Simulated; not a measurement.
# Si on a Si(111) slab cut from the Fd-3m phase: a line through a two-coordinate scan, part 2 of 2

One line of a two-coordinate grid on Si on a Si(111) slab cut from the Fd-3m phase (4 atoms of substrate and one adsorbate in a 1 × 1 cell): position of Si5 along the long diagonal of the hexagonal surface cell, from above Si4 is varied, at height of Si5 above the plane of Si4 = 1.73 Å.

DFT LDA, scalar-relativistic, plane waves, PAW. Earlier steps stand in the parts before.

### Step 8. Grid point (3.68 Å, 1.73 Å)

input.yaml

```yaml
crystal:
  lattice:
    - [3.8197534856, 0.0, 0.0]
    - [-1.9098767428, 3.3080035547, 0.0]
    - [0.0, 0.0, 20.8774703619]
  atoms:
    - { symbol: Si, position: [0.3333333333, 0.6666666667, 0.1915940931] }
    - { symbol: Si, position: [0.0, 0.0, 0.2289407592] }
    - { symbol: Si, position: [0.0, 0.0, 0.3465910495] }
    - { symbol: Si, position: [0.6666666667, 0.3333333333, 0.3773191975] }
    - { symbol: Si, position: [1.2222222222, -0.2222222222, 0.4601836427], spin: 2.0 }
basis:
  ecutwfc: 420
kpoints:
  mp_grid: { grid: [9, 9, 1] }
hamiltonian:
  xc: lda
scf:
  occupations: { method: gaussian, width: 0.05 }
output:
  forces: true
  eigenvalues: true
  populations: true
  write_density: true
  write_potential: true
  elf: true
  volumetric_format: npy
magnetization:
  spin_polarized: true
efield:
  axis: 3
  dipole_correction: true
  ramp_width: 0.04
```

Command:

```
$ dft run input.yaml --threads 1 --pin off --max-ram 3072MiB --backend cpu --events-out ev --progress --plain --runs-dir out
```

The program printed, cut to the lines that bear on the results:

```text
Warning: RAYON_NUM_THREADS=1 ignored (pool sized by the plan → 1); use --threads N
[...]
Pseudopotentials: kind: paw
Pseudopotential: Si, paw, valence charge 4, recommended cutoff 420 eV (normal), Si.paw
Functional definition: SPW92
[...]
Crystal: 5 atoms, lattice volume = 263.803 Å³
Basis set: ecut = 420 eV, 5169 PW (Γ)
Bands: 16, of which v1, the nominal top of the filled ones, is band 10 counted from 1 (9 counted from 0)
Symmetry: 2 space group operations
k-points: 25 of 81 (time reversal used)
[...]
Starting moments: Σ|m| = 2 μB on 1 of 5 sites
[...]
SCF iter   1: F=—  HF=-3039.950171 eV  |F-HF|=—  |Δ(HF+E_count)|=         —  Δρ=1.74e-2 (↑1.74e-2 ↓1.33e-2)  dr2=6.55e0  dr2_m=2.24e-1  M=0.549 μB ∫|m|=0.691 μB  β_m=0.30  ethr=3.10e-3  p=0.000 e·Å  D=1.28e-9 V/Å  ΔV_dip=-0.00 eV  dr2_dipole=1.72e0  V_vac-E_F(+/−)=6.29/6.29 eV  ⟨swp⟩=10.0 [...]
spin=Collinear: LDOS preconditioning applied to the charge; magnetization (m = ρ↑ − ρ↓) channel mixes plain (no charge-response kernel on spin).
[...]
WARN: the starting moments were not kept: the SCF closed with an absolute magnetisation of 8.1e-6 μB, where they sum to 2 μB in size (1 site). That is at most 0.1 of that sum. Measured as dr2_m measures the in/out step, that magnetisation stands 3.8e-12 eV from none, at or under the [...]
WARN: The output density's exchange-correlation potential varies sharply where the density is thin. Do not read a vacuum level from v_tot or v_xc, or from such a field of the output density. On a cell that repeats whose density bears no net charge and no dipole along the vacuum's axis use [...]
Free energy (F): -3039.556980 eV
[...]
E sigma→0 (E₀):  -3039.554371 eV
Entropy (-TS):   -0.005219 eV (-1.044 meV/atom)
Fermi energy:    -0.672757 eV
Dipole field:    D = 0.016966 V/Å  (p = 0.024734 e·Å, saw-weighted, corrected)
Work function:   Φ+ = 4.7110 eV   Φ− = 5.0652 eV
Levels:          The Fermi level and band energies are counted from a zero that moves with the ramp; work functions are not
[...]
--- Forces (eV/Å), atoms counted from 1 ---
  atom   1  Si    -0.00533337     0.00307922     0.68941257
  atom   2  Si     0.11258515    -0.06500107    -0.44728432
  atom   3  Si    -0.26635675     0.15378114    -1.00786941
  atom   4  Si     0.26559866    -0.15334346     1.23014836
  atom   5  Si    -0.10649393     0.06148430    -0.46436581
[...]
--- Band table (eV; the first three rows and the last of 50) ---
  k-point 0 ↑: bands = ["-13.0785", "-11.2776", "-8.3777", "-5.1647", "-2.6673", "-2.3626", "-2.1246", "-1.0084", "-0.9320", "-0.0382", "0.4378", "0.7231", "1.1578", "1.8314", "2.0642", "2.8467"]
[...]
--- Löwdin populations: 5 sites ---
  site symbol       q [e]    m [muB]
     0     Si      3.9650    -0.0000
     1     Si      3.9675    -0.0000
     2     Si      3.8730    -0.0000
     3     Si      3.9750    -0.0000
     4     Si      3.9420    -0.0000
  spilling = 0.013877 (of n_electrons = 20.000000)
```

Wall time 25 s (1 thread of Intel Xeon 6975P-C (Granite Rapids), shared host); peak memory 0.52 GiB.

This gives work function 4.71 eV (top face), 5.07 eV (bottom face); dipole along +c 0.025 e·Å per cell.

By site:

```csv
atom,Löwdin electrons
Si1,3.96
Si2,3.97
Si3,3.87
Si4,3.97
Si5,3.94
```

The Löwdin counts miss 0.28 of the 20 electrons, which the atomic orbitals do not span, so they are no charges.

Axes a, b and c in the maps are those of this run's conventional cell (a, b, c = 6.616, 3.820, 20.877 Å).

Density in a lattice plane of the grid's cell (edges 6.62 and 20.88 Å, at 0.000 of the third edge), which holds Si.

Ten even steps from ' ' (0.00 e/Å³) to '@' (0.56 e/Å³):
```
                
                
                
                
                
                
                
                
                
  ==**::        
..++::==..::::  
--==--..--==**==
  ++..  --**%%@@
%%--      ....--
==**--::..    ++
==%%##::==  ..++
  ..==++..      
                
                
                
```
Columns run along the first of these edges and rows up along the second, over one cell in 8 and 20 even steps from the bottom left corner. Atoms in the plane (fractional): Si at (0.33, 0.19), Si at (0.00, 0.23), Si at (0.00, 0.35), Si at (0.67, 0.38), Si at (0.22, 0.46).

ELF in the same plane.

Ten even steps from ' ' (0.00) to '@' (0.95):
```
                
                
                
                
                
                
                
                
..####--        
++@@@@@@..      
--++++%%::==--..
====--::==--++**
++++..  ++++%%@@
@@**      ....++
==##++==::  ..++
::@@**::++  ..**
..++@@@@**    ..
  ..**##::      
      ..        
                
```
Columns run along the first of these edges and rows up along the second, over one cell in 8 and 20 even steps from the bottom left corner. Atoms in the plane (fractional): Si at (0.33, 0.19), Si at (0.00, 0.23), Si at (0.00, 0.35), Si at (0.67, 0.38), Si at (0.22, 0.46).

Both are smooth fields of the valence electrons: close to the nuclei they are not physical.

Maxima of ELF outside the ion cores: 0.96 beside Si, off the lines to its neighbours, 1.0 Å from Si; 0.94 on the Si–Si line, 1.0 Å from Si.

### Step 9. The run at (4.41 Å, 1.73 Å)

input.yaml: that of step 8 with these lines changed.

```diff
@@ -10,3 +10,3 @@
     - { symbol: Si, position: [0.6666666667, 0.3333333333, 0.3773191975] }
-    - { symbol: Si, position: [1.2222222222, -0.2222222222, 0.4601836427], spin: 2.0 }
+    - { symbol: Si, position: [1.3333333333, -0.3333333333, 0.4601836427], spin: 2.0 }
 basis:
```

Command:

```
$ dft run input.yaml --threads 1 --pin off --max-ram 3072MiB --backend cpu --events-out ev --progress --plain --runs-dir out
```

The program printed, cut to the lines that bear on the results:

```text
[...]
WARN: the starting moments were not kept: the SCF closed with an absolute magnetisation of 6.2e-6 μB, where they sum to 2 μB in size (1 site). That is at most 0.1 of that sum. Measured as dr2_m measures the in/out step, that magnetisation stands 2.3e-12 eV from none, at or under the [...]
WARN: The output density's exchange-correlation potential varies sharply where the density is thin. Do not read a vacuum level from v_tot or v_xc, or from such a field of the output density. On a cell that repeats whose density bears no net charge and no dipole along the vacuum's axis use [...]
SCF converged after 19 iterations
Magnetization: 0.0000 μB (10.0000 up, 10.0000 down)
Absolute magnetization: 0.0000 μB (∫|ρ↑−ρ↓|, with the PAW one-centre terms)
Spin contamination: 0.0000 ħ² per cell (⟨S²⟩ above its minimum at these occupations)
Per-site moments (μB) at R_I (Å): [(-8.804690718312428e-7, 0.9648835950262374), (1.2296407947711657e-7, 0.9648835950262374), (7.929619751725035e-8, 0.947409429655453), (3.0565741731402584e-8, 0.947409429655453), (1.2618797392771378e-6, 1.156207813681488)]
Free energy (F): -3039.474650 eV
[...]
E sigma→0 (E₀):  -3039.472658 eV
Entropy (-TS):   -0.003985 eV (-0.797 meV/atom)
Fermi energy:    -0.522862 eV
Dipole field:    D = 0.020641 V/Å  (p = 0.030092 e·Å, saw-weighted, corrected)
Work function:   Φ+ = 4.5242 eV   Φ− = 4.9551 eV
Levels:          The Fermi level and band energies are counted from a zero that moves with the ramp; work functions are not
[...]
--- Forces (eV/Å), atoms counted from 1 ---
  atom   1  Si     0.00000000    -0.00000000     0.73415021
  atom   2  Si    -0.00000000     0.00000000    -0.46834945
  atom   3  Si    -0.00000000    -0.00000000    -0.94855002
  atom   4  Si     0.00000000     0.00000000     1.59072615
  atom   5  Si    -0.00000000     0.00000000    -0.90793419
[...]
--- Band table (eV; the first three rows and the last of 24) ---
  k-point 0 ↑: bands = ["-12.9435", "-11.2052", "-8.3700", "-5.1716", "-2.1735", "-2.1735", "-2.1485", "-0.8967", "-0.8967", "0.1660", "0.2035", "0.2035", "1.1174", "1.9423", "2.5583", "2.9162"]
[...]
--- Löwdin populations: 5 sites ---
  site symbol       q [e]    m [muB]
     0     Si      3.9678    -0.0000
     1     Si      3.9728     0.0000
     2     Si      3.8507     0.0000
     3     Si      4.0066     0.0000
     4     Si      3.9358     0.0000
  spilling = 0.013313 (of n_electrons = 20.000000)
```

It took 12 s on 1 thread of Intel Xeon 6975P-C (Granite Rapids), shared host; peak memory 0.47 GiB.

Read from this run: work function 4.52 eV (top face), 4.96 eV (bottom face); dipole along +c 0.030 e·Å per cell.

Per atom:

```csv
atom,Löwdin electrons
Si1,3.97
Si2,3.97
Si3,3.85
Si4,4.01
Si5,3.94
```

The Löwdin counts miss 0.27 of the 20 electrons, which the atomic orbitals do not span, so they are no charges.

Density in a lattice plane of the grid's cell (edges 3.82 and 20.88 Å, at 0.000 of the third edge), which holds Si.

Values in e/Å³, 12 rows by 6 columns:
```
0.00 0.00 0.00 0.00 0.00 0.00
0.00 0.00 0.00 0.00 0.00 0.00
0.00 0.00 0.00 0.00 0.00 0.00
0.00 0.00 0.00 0.00 0.00 0.00
0.00 0.00 0.00 0.00 0.00 0.00
0.02 0.03 0.08 0.11 0.08 0.03
0.10 0.12 0.19 0.25 0.19 0.12
0.13 0.37 0.22 0.13 0.22 0.37
0.25 0.36 0.17 0.10 0.17 0.36
0.13 0.13 0.15 0.16 0.15 0.13
0.00 0.00 0.00 0.00 0.00 0.00
0.00 0.00 0.00 0.00 0.00 0.00
```
Columns run along the first of these edges and rows up along the second, over one cell in 6 and 12 even steps from the bottom left corner. Atoms in the plane (fractional): Si at (0.00, 0.23), Si at (0.00, 0.35).

ELF in the same plane.

Ten even steps from ' ' (0.00) to '@' (0.88):
```
            
            
            
            
            
            
            
            
    ..--..  
  ..**%%**..
  ..**%%**..
====++**++==
****%%++%%**
@@##::  ::##
==****::****
::%%%%**%%%%
..::++##++::
    ..::..  
            
            
```
Columns run along the first of these edges and rows up along the second, over one cell in 6 and 20 even steps from the bottom left corner. Atoms in the plane (fractional): Si at (0.00, 0.23), Si at (0.00, 0.35).

Both are smooth fields of the valence electrons: close to the nuclei they are not physical.

Outside the cores ELF peaks at 0.96 beside Si, off the lines to its neighbours, 0.9 Å from Si; 0.94 on the Si–Si line, 1.1 Å from Si.

### Step 10. Point (5.15 Å, 1.73 Å)

input.yaml: that of step 9 with these lines changed.

```diff
@@ -10,3 +10,3 @@
     - { symbol: Si, position: [0.6666666667, 0.3333333333, 0.3773191975] }
-    - { symbol: Si, position: [1.3333333333, -0.3333333333, 0.4601836427], spin: 2.0 }
+    - { symbol: Si, position: [1.4444444444, -0.4444444444, 0.4601836427], spin: 2.0 }
 basis:
@@ -23,6 +23,2 @@
   populations: true
-  write_density: true
-  write_potential: true
-  elf: true
-  volumetric_format: npy
 magnetization:
```

Command:

```
$ dft run input.yaml --threads 1 --pin off --max-ram 3072MiB --backend cpu --events-out ev --progress --plain --runs-dir out
```

The program printed, cut to the lines that bear on the results:

```text
[...]
WARN: the starting moments were not kept: the SCF closed with an absolute magnetisation of 7.4e-7 μB, where they sum to 2 μB in size (1 site). That is at most 0.1 of that sum. Measured as dr2_m measures the in/out step, that magnetisation stands 3.8e-14 eV from none, at or under the [...]
this state was not tested for a lower state beside it, because the mixer in use, unlike msr1, does not test its closes by its own steps (another_mixer; see scf.mixing.algorithm and scf.lower_state_search)
SCF converged after 22 iterations
Magnetization: -0.0000 μB (10.0000 up, 10.0000 down)
Absolute magnetization: 0.0000 μB (∫|ρ↑−ρ↓|, with the PAW one-centre terms)
Spin contamination: 0.0000 ħ² per cell (⟨S²⟩ above its minimum at these occupations)
[...]
Fermi energy:    -0.729172 eV
Dipole field:    D = 0.013674 V/Å  (p = 0.019935 e·Å, saw-weighted, corrected)
Work function:   Φ+ = 4.7892 eV   Φ− = 5.0746 eV
Levels:          The Fermi level and band energies are counted from a zero that moves with the ramp; work functions are not
[...]
--- Forces (eV/Å), atoms counted from 1 ---
  atom   1  Si     0.08925156    -0.05152941     0.70799780
  atom   2  Si    -0.11608927     0.06702417    -0.47396174
  atom   3  Si    -0.22332757     0.12893823    -0.85872832
  atom   4  Si     0.77325379    -0.44643829     0.33671012
  atom   5  Si    -0.52308794     0.30200497     0.28801380
[...]
--- Band table (eV; the first three rows and the last of 50) ---
  k-point 0 ↑: bands = ["-13.0480", "-11.3021", "-8.4295", "-5.1540", "-2.6379", "-2.3912", "-2.0585", "-1.0109", "-0.9608", "0.0289", "0.3257", "1.0146", "1.1701", "1.5582", "2.1507", "2.5481"]
[...]
--- Löwdin populations: 5 sites ---
  site symbol       q [e]    m [muB]
     0     Si      3.9598    -0.0000
     1     Si      3.9698    -0.0000
     2     Si      3.8858    -0.0000
     3     Si      3.9822     0.0000
     4     Si      3.9215    -0.0000
  spilling = 0.014042 (of n_electrons = 20.000000)
```

Wall time 20 s (1 thread of Intel Xeon 6975P-C (Granite Rapids), shared host); peak memory 0.51 GiB.

This gives work function 4.79 eV (top face), 5.07 eV (bottom face); dipole along +c 0.020 e·Å per cell.

### Step 11. The line in numbers

What follows sums up all 2 parts.

```
position of Si5 along the long diagonal of the hexagonal surface cell, from above Si4 (Å)  step  energy (eV)  slope (eV per Å)  magnetic moment (μB per cell)  work function of the top face (eV)  dipole moment (e·Å)
                                                                                     0.00     3         3.95               0.0                          0.000                                6.08               −0.067
                                                                                     0.74     4         1.82              −4.0                          0.171                                5.49               −0.024
                                                                                     1.47     5         0.10              −0.6                          0.000                                4.95                0.021
                                                                                     2.21     6         0.00               0.0                          0.000                                4.64                0.039
                                                                                     2.94     7       0.0047               0.0                         −0.026                                4.80                0.029
                                                                                     3.68     8         0.05               0.1                          0.000                                4.71                0.025
                                                                                     4.41     9         0.13               0.0                          0.000                                4.52                0.030
                                                                                     5.15    10         0.20               0.6                          0.000                                4.79                0.020
                                                                                     5.88     –         1.86               3.9                          0.000                                5.41               −0.021
```

Energies count from the lowest point of the line. Rows without a step come from runs not printed here or follow by symmetry. Slopes come from the forces (and the stress, where the cell changes), not from differences of energies.

**Reading.** Along the line the energy is lowest at 2.21 Å. The highest point computed, at 0.00 Å, lies 3.95 eV above the lowest. This is one cut through a surface in two coordinates; the map's lowest point lies off it. The host is rigid and the atom is kept to this plane, so wells and barriers of the map are not those of diffusion. Where forces pass 15 eV/Å atoms stand far too close, the PAW spheres overlap strongly and those numbers are rough.
